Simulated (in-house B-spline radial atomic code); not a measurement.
**Th³⁶⁺: excited configurations**

Aim: the energies of several excited configurations of Th³⁶⁺ above a reference configuration, each from its own self-consistent run.

The numbers are computed with in-house B-spline radial atomic code version 1 (Dirac-Hartree-Fock, average of configuration, Fermi nucleus, basis-set limit), except any that are marked as measured or tabulated.

## Step 1: The atom as given

| Item | Value |
| --- | --- |
| element | thorium (Z = 90) |
| charge | +36 |
| electrons | 54 |
| configuration | [Kr] 4d10 4f8 |
| Hamiltonian | Dirac-Coulomb |
| nucleus | Fermi, rms radius 5.785 fm |

Outer shells as boxes (Hund's rule):

[Kr] 4d10 4f8
```
[Kr] core
4d [↑↓][↑↓][↑↓][↑↓][↑↓]
4f [↑↓][↑ ][↑ ][↑ ][↑ ][↑ ][↑ ]
```

The boxes draw the filling by Hund's rule, which heavy ions in jj coupling don't follow; these runs average over all states of the configuration.

Settings of the run:

```ini
Z = 90
electrons = 54.0
configuration = [Kr] 4d10 4f8
hamiltonian = dirac
method = hf
spin_polarised = False
nucleus = fermi
rms_radius = 5.7848
mass_number = 232
atomic_mass = 232.038053606
speed_of_light = 137.035999084
```

From the earlier run of the reference: total energy -25813.983010 hartree. Levels, eight at most:

| orbital | occupation | energy (eV) | <r> (bohr) |
| --- | --- | --- | --- |
| 3d5/2 | 6 | -4657.60 | 0.1436 |
| 4s1/2 | 2 | -2546.77 | 0.3223 |
| 4p1/2 | 2 | -2387.81 | 0.3198 |
| 4p3/2 | 4 | -2161.34 | 0.3494 |
| 4d3/2 | 4 | -1905.93 | 0.3423 |
| 4d5/2 | 6 | -1862.00 | 0.3511 |
| 4f5/2 | 3.42857 | -1548.33 | 0.3282 |
| 4f7/2 | 4.57143 | -1536.48 | 0.3321 |

## Step 2: [Kr] 4d9 4f8 7s1

Settings: those of step 1 with these lines changed.

```diff
@@ -2,3 +2,3 @@
 electrons = 54.0
-configuration = [Kr] 4d10 4f8
+configuration = [Kr] 4d9 4f8 7s1
 hamiltonian = dirac
```

The program writes no log. Results of the run, from its result record (rounded, main fields):

```text
status: converged
scf [iteration, energy, orbital gradient]:
  - [1, -25630.9180513, 5.39]
  - [2, -25754.108384, 1.68]
  - [3, -25763.7005462, 0.59]
  - [4, -25764.9832895, 0.208]
  - [5, -25765.1558801, 0.0602]
  - [6, -25765.1722209, 0.00228]
  - [7, -25765.1722377, 3.62e-05]
  - [8, -25765.1722377, 3.85e-07]
energy [hartree]: {"total": -25765.1722377, "kinetic": 31272.8597704, "nuclear": -63490.9218665, "coulomb": 6840.38686884, "exact_exchange": -387.497010452}
breit [hartree]: {"gaunt": 38.25448, "retardation": -4.017662, "frequency_dependence": -0.8976201}
qed [hartree]: {"self_energy": 30.78426, "uehling": -7.423932, "wichmann_kroll": 0.3853437}
recoil [hartree]: 0.03567741
total_with_corrections [hartree]: -25708.0516928
orbitals [hartree, bohr; first row names the columns]:
  - ["name", "occ", "eps", "<r>"]
  - ["1s1/2", 2.0, -4108.6412, 0.014104]
  - ["2s1/2", 2.0, -808.33262, 0.058429]
  - ["2p1/2", 2.0, -779.76891, 0.047511]
  - ["2p3/2", 4.0, -653.37783, 0.057417]
  - ["3s1/2", 2.0, -241.7671, 0.15139]
  - ["3p1/2", 2.0, -228.89388, 0.1425]
  - ["3p3/2", 4.0, -199.39019, 0.15997]
  - ["3d3/2", 4.0, -179.08344, 0.1384]
  - ["3d5/2", 6.0, -173.06859, 0.14361]
  - ["4s1/2", 2.0, -95.063798, 0.32124]
  - ["4p1/2", 2.0, -89.19111, 0.31863]
  - ["4p3/2", 4.0, -80.797368, 0.34801]
  - ["4d3/2", 3.6, -71.512575, 0.3402]
  - ["4d5/2", 5.4, -69.88042, 0.34886]
  - ["4f5/2", 3.4286, -58.37748, 0.32544]
  - ["4f7/2", 4.5714, -57.935203, 0.32928]
  - ["7s1/2", 1.0, -20.160753, 1.3836]
sum_r [bohr^k]: {"-1": 705.5783, "1": 12.89768, "2": 5.837832}
energy_minus_base [hartree]: 48.8107724
energy_minus_base_with_corrections [hartree]: 48.7769005
```

Run time: 0.9 s. Hardware: 1 thread, shared host.

energy_minus_base is the energy less that of the reference run.

## Step 3: Run with [Kr] 4d9 4f8 8g1

Settings: those of step 2 with these lines changed.

```diff
@@ -2,3 +2,3 @@
 electrons = 54.0
-configuration = [Kr] 4d9 4f8 7s1
+configuration = [Kr] 4d9 4f8 8g1
 hamiltonian = dirac
```

Main fields:

```text
status: converged
scf [iteration, energy, orbital gradient]:
  - [1, -25621.429995, 5.35]
  - [2, -25745.0586764, 1.68]
  - [3, -25754.6314101, 0.592]
  - [4, -25755.9144197, 0.208]
  - [5, -25756.0875603, 0.0603]
  - [6, -25756.1038616, 0.0023]
  - [7, -25756.1038798, 4.18e-05]
  - [8, -25756.1038798, 4.72e-07]
energy [hartree]: {"total": -25756.1038798, "kinetic": 31260.9152901, "nuclear": -63454.6068267, "coulomb": 6825.00354372, "exact_exchange": -387.415886823}
breit [hartree]: {"gaunt": 38.24159, "retardation": -4.016053, "frequency_dependence": -0.8978461}
qed [hartree]: {"self_energy": 30.77228, "uehling": -7.421037, "wichmann_kroll": 0.3852016}
recoil [hartree]: 0.0356587
total_with_corrections [hartree]: -25699.0040839
orbitals [hartree, bohr; first row names the columns]:
  - ["name", "occ", "eps", "<r>"]
  - ["1s1/2", 2.0, -4108.9968, 0.014104]
  - ["2s1/2", 2.0, -808.654, 0.058429]
  - ["2p1/2", 2.0, -780.10047, 0.04751]
  - ["2p3/2", 4.0, -653.70398, 0.057416]
  - ["3s1/2", 2.0, -242.05607, 0.15139]
  - ["3p1/2", 2.0, -229.19049, 0.14249]
  - ["3p3/2", 4.0, -199.68238, 0.15996]
  - ["3d3/2", 4.0, -179.38224, 0.13839]
  - ["3d5/2", 6.0, -173.36597, 0.14359]
  - ["4s1/2", 2.0, -95.323634, 0.32124]
  - ["4p1/2", 2.0, -89.457693, 0.31859]
  - ["4p3/2", 4.0, -81.061427, 0.34795]
  - ["4d3/2", 3.6, -71.7796, 0.34013]
  - ["4d5/2", 5.4, -70.146628, 0.34879]
  - ["4f5/2", 3.4286, -58.646942, 0.32534]
  - ["4f7/2", 4.5714, -58.204236, 0.32918]
  - ["8g7/2", 0.44444, -11.097247, 2.22]
  - ["8g9/2", 0.55556, -11.087789, 2.2226]
sum_r [bohr^k]: {"-1": 705.1748, "1": 13.73363, "2": 9.304367}
energy_minus_base [hartree]: 57.8791304
energy_minus_base_with_corrections [hartree]: 57.8245095
```

Run time: 1.2 s. Hardware: 1 thread, shared host.

## Step 4: Configuration [Kr] 4d10 4f7 6d1

Settings: those of step 3 with these lines changed.

```diff
@@ -2,3 +2,3 @@
 electrons = 54.0
-configuration = [Kr] 4d9 4f8 8g1
+configuration = [Kr] 4d10 4f7 6d1
 hamiltonian = dirac
```

Main fields:

```text
status: converged
scf [iteration, energy, orbital gradient]:
  - [1, -25652.1412188, 5.32]
  - [2, -25771.2067664, 1.5]
  - [3, -25780.5808735, 0.528]
  - [4, -25781.8291654, 0.191]
  - [5, -25781.9953778, 0.053]
  - [6, -25782.0114788, 0.00189]
  - [7, -25782.0114913, 3.29e-05]
  - [8, -25782.0114913, 6.12e-07]
energy [hartree]: {"total": -25782.0114913, "kinetic": 31288.9633843, "nuclear": -63536.1416432, "coulomb": 6854.55545639, "exact_exchange": -389.38868879}
breit [hartree]: {"gaunt": 38.30873, "retardation": -4.026267, "frequency_dependence": -0.8980753}
qed [hartree]: {"self_energy": 30.77249, "uehling": -7.420549, "wichmann_kroll": 0.3851766}
recoil [hartree]: 0.03568665
total_with_corrections [hartree]: -25724.8542962
orbitals [hartree, bohr; first row names the columns]:
  - ["name", "occ", "eps", "<r>"]
  - ["1s1/2", 2.0, -4108.0814, 0.014104]
  - ["2s1/2", 2.0, -807.86223, 0.058438]
  - ["2p1/2", 2.0, -779.27254, 0.047519]
  - ["2p3/2", 4.0, -652.91484, 0.057429]
  - ["3s1/2", 2.0, -241.57742, 0.15144]
  - ["3p1/2", 2.0, -228.68816, 0.14255]
  - ["3p3/2", 4.0, -199.20724, 0.16002]
  - ["3d3/2", 4.0, -178.86687, 0.13828]
  - ["3d5/2", 6.0, -172.86236, 0.14347]
  - ["4s1/2", 2.0, -94.939905, 0.32121]
  - ["4p1/2", 2.0, -89.094586, 0.31856]
  - ["4p3/2", 4.0, -80.6905, 0.34789]
  - ["4d3/2", 4.0, -71.30357, 0.34031]
  - ["4d5/2", 6.0, -69.668223, 0.349]
  - ["4f5/2", 3.0, -58.272775, 0.32523]
  - ["4f7/2", 4.0, -57.828999, 0.32907]
  - ["6d3/2", 0.4, -24.736496, 1.0532]
  - ["6d5/2", 0.6, -24.446122, 1.0665]
sum_r [bohr^k]: {"-1": 706.0807, "1": 12.59135, "2": 4.983555}
energy_minus_base [hartree]: 31.9715188
energy_minus_base_with_corrections [hartree]: 31.9742971
```

Run time: 0.91 s. Hardware: 1 thread, shared host.

## Step 5: Configuration [Kr] 4d10 4f7 8s1

Settings: those of step 4 with these lines changed.

```diff
@@ -2,3 +2,3 @@
 electrons = 54.0
-configuration = [Kr] 4d10 4f7 6d1
+configuration = [Kr] 4d10 4f7 8s1
 hamiltonian = dirac
```

Main fields:

```text
status: converged
scf [iteration, energy, orbital gradient]:
  - [1, -25641.7438997, 5.33]
  - [2, -25762.030591, 1.5]
  - [3, -25770.7514407, 0.546]
  - [4, -25771.9404434, 0.2]
  - [5, -25772.1058394, 0.0521]
  - [6, -25772.1204278, 0.0018]
  - [7, -25772.120438, 2.73e-05]
  - [8, -25772.120438, 4.77e-07]
energy [hartree]: {"total": -25772.120438, "kinetic": 31280.6163725, "nuclear": -63492.92743, "coulomb": 6829.44356139, "exact_exchange": -389.252941912}
breit [hartree]: {"gaunt": 38.30374, "retardation": -4.024867, "frequency_dependence": -0.8979827}
qed [hartree]: {"self_energy": 30.7804, "uehling": -7.422504, "wichmann_kroll": 0.385273}
recoil [hartree]: 0.03568639
total_with_corrections [hartree]: -25714.9606849
orbitals [hartree, bohr; first row names the columns]:
  - ["name", "occ", "eps", "<r>"]
  - ["1s1/2", 2.0, -4108.595, 0.014104]
  - ["2s1/2", 2.0, -808.38418, 0.058437]
  - ["2p1/2", 2.0, -779.79243, 0.047518]
  - ["2p3/2", 4.0, -653.4335, 0.057428]
  - ["3s1/2", 2.0, -242.06816, 0.15142]
  - ["3p1/2", 2.0, -229.17858, 0.14253]
  - ["3p3/2", 4.0, -199.69205, 0.16001]
  - ["3d3/2", 4.0, -179.35745, 0.13827]
  - ["3d5/2", 6.0, -173.35123, 0.14346]
  - ["4s1/2", 2.0, -95.388217, 0.3211]
  - ["4p1/2", 2.0, -89.539403, 0.31846]
  - ["4p3/2", 4.0, -81.128966, 0.34775]
  - ["4d3/2", 4.0, -71.740527, 0.34016]
  - ["4d5/2", 6.0, -70.10329, 0.34883]
  - ["4f5/2", 3.0, -58.715657, 0.32498]
  - ["4f7/2", 4.0, -58.27103, 0.32881]
  - ["8s1/2", 1.0, -14.669753, 1.8976]
sum_r [bohr^k]: {"-1": 705.6006, "1": 13.42313, "2": 7.723176}
energy_minus_base [hartree]: 41.8625722
energy_minus_base_with_corrections [hartree]: 41.8679084
```

Run time: 0.88 s. Hardware: 1 thread, shared host.

## Step 6: Configuration [Kr] 4d9 4f8 7p1

Settings: those of step 5 with these lines changed.

```diff
@@ -2,3 +2,3 @@
 electrons = 54.0
-configuration = [Kr] 4d10 4f7 8s1
+configuration = [Kr] 4d9 4f8 7p1
 hamiltonian = dirac
```

Main fields:

```text
status: converged
scf [iteration, energy, orbital gradient]:
  - [1, -25629.6145327, 5.38]
  - [2, -25752.6594342, 1.68]
  - [3, -25762.4012896, 0.589]
  - [4, -25763.6974324, 0.207]
  - [5, -25763.8702974, 0.0604]
  - [6, -25763.8869621, 0.00234]
  - [7, -25763.8869798, 3.66e-05]
  - [8, -25763.8869798, 3.16e-07]
energy [hartree]: {"total": -25763.8869798, "kinetic": 31269.9204371, "nuclear": -63485.0147413, "coulomb": 6838.6902658, "exact_exchange": -387.482941447}
breit [hartree]: {"gaunt": 38.25737, "retardation": -4.018549, "frequency_dependence": -0.8984688}
qed [hartree]: {"self_energy": 30.77381, "uehling": -7.421128, "wichmann_kroll": 0.3852089}
recoil [hartree]: 0.03566433
total_with_corrections [hartree]: -25706.7730776
orbitals [hartree, bohr; first row names the columns]:
  - ["name", "occ", "eps", "<r>"]
  - ["1s1/2", 2.0, -4108.6682, 0.014104]
  - ["2s1/2", 2.0, -808.3578, 0.05843]
  - ["2p1/2", 2.0, -779.79909, 0.047511]
  - ["2p3/2", 4.0, -653.40839, 0.057417]
  - ["3s1/2", 2.0, -241.79449, 0.1514]
  - ["3p1/2", 2.0, -228.92736, 0.1425]
  - ["3p3/2", 4.0, -199.42374, 0.15997]
  - ["3d3/2", 4.0, -179.11601, 0.1384]
  - ["3d5/2", 6.0, -173.10123, 0.14361]
  - ["4s1/2", 2.0, -95.090804, 0.32127]
  - ["4p1/2", 2.0, -89.225008, 0.31862]
  - ["4p3/2", 4.0, -80.830985, 0.34799]
  - ["4d3/2", 3.6, -71.54533, 0.3402]
  - ["4d5/2", 5.4, -69.913101, 0.34885]
  - ["4f5/2", 3.4286, -58.410372, 0.32544]
  - ["4f7/2", 4.5714, -57.968047, 0.32928]
  - ["7p1/2", 0.33333, -19.417328, 1.4114]
  - ["7p3/2", 0.66667, -18.604508, 1.4739]
sum_r [bohr^k]: {"-1": 705.5126, "1": 12.96697, "2": 6.062723}
energy_minus_base [hartree]: 50.0960303
energy_minus_base_with_corrections [hartree]: 50.0555157
```

Wall time 0.96 s (1 thread, shared host).

## Step 7: The excitation energies

| net move | configuration | energy above the reference (eV) | with Breit, QED, recoil (eV) | largest <r> (bohr) |
| --- | --- | --- | --- | --- |
| 4f → 6d | [Kr] 4d10 4f7 6d1 | 869.99 | 870.06 | 1.07 |
| 4f → 8s | [Kr] 4d10 4f7 8s1 | 1139.14 | 1139.28 | 1.90 |
| 4d → 7s | [Kr] 4d9 4f8 7s1 | 1328.21 | 1327.29 | 1.38 |
| 4d → 7p | [Kr] 4d9 4f8 7p1 | 1363.18 | 1362.08 | 1.47 |
| 4d → 8g | [Kr] 4d9 4f8 8g1 | 1574.97 | 1573.49 | 2.22 |

Quantum defects of the promoted electron, δ = n − ζ/√(−2ε) with ζ = 37 and ε its orbital energy in hartree:

| promotion | δ |
| --- | --- |
| 4f → 6d | 0.721 |
| 4f → 8s | 1.169 |
| 4d → 7s | 1.173 |
| 4d → 7p | 0.978 |
| 4d → 8g | 0.144 |

What this shows: The lowest of them is 4f → 6d at 869.99 eV and the highest 4d → 8g at 1574.97 eV. 1 of them lies more than 2 % above the ionisation threshold that Koopmans' theorem gives (1536.48 eV), where such states can decay by emitting an electron. These are averages over configurations, without correlation, not spectroscopic levels.
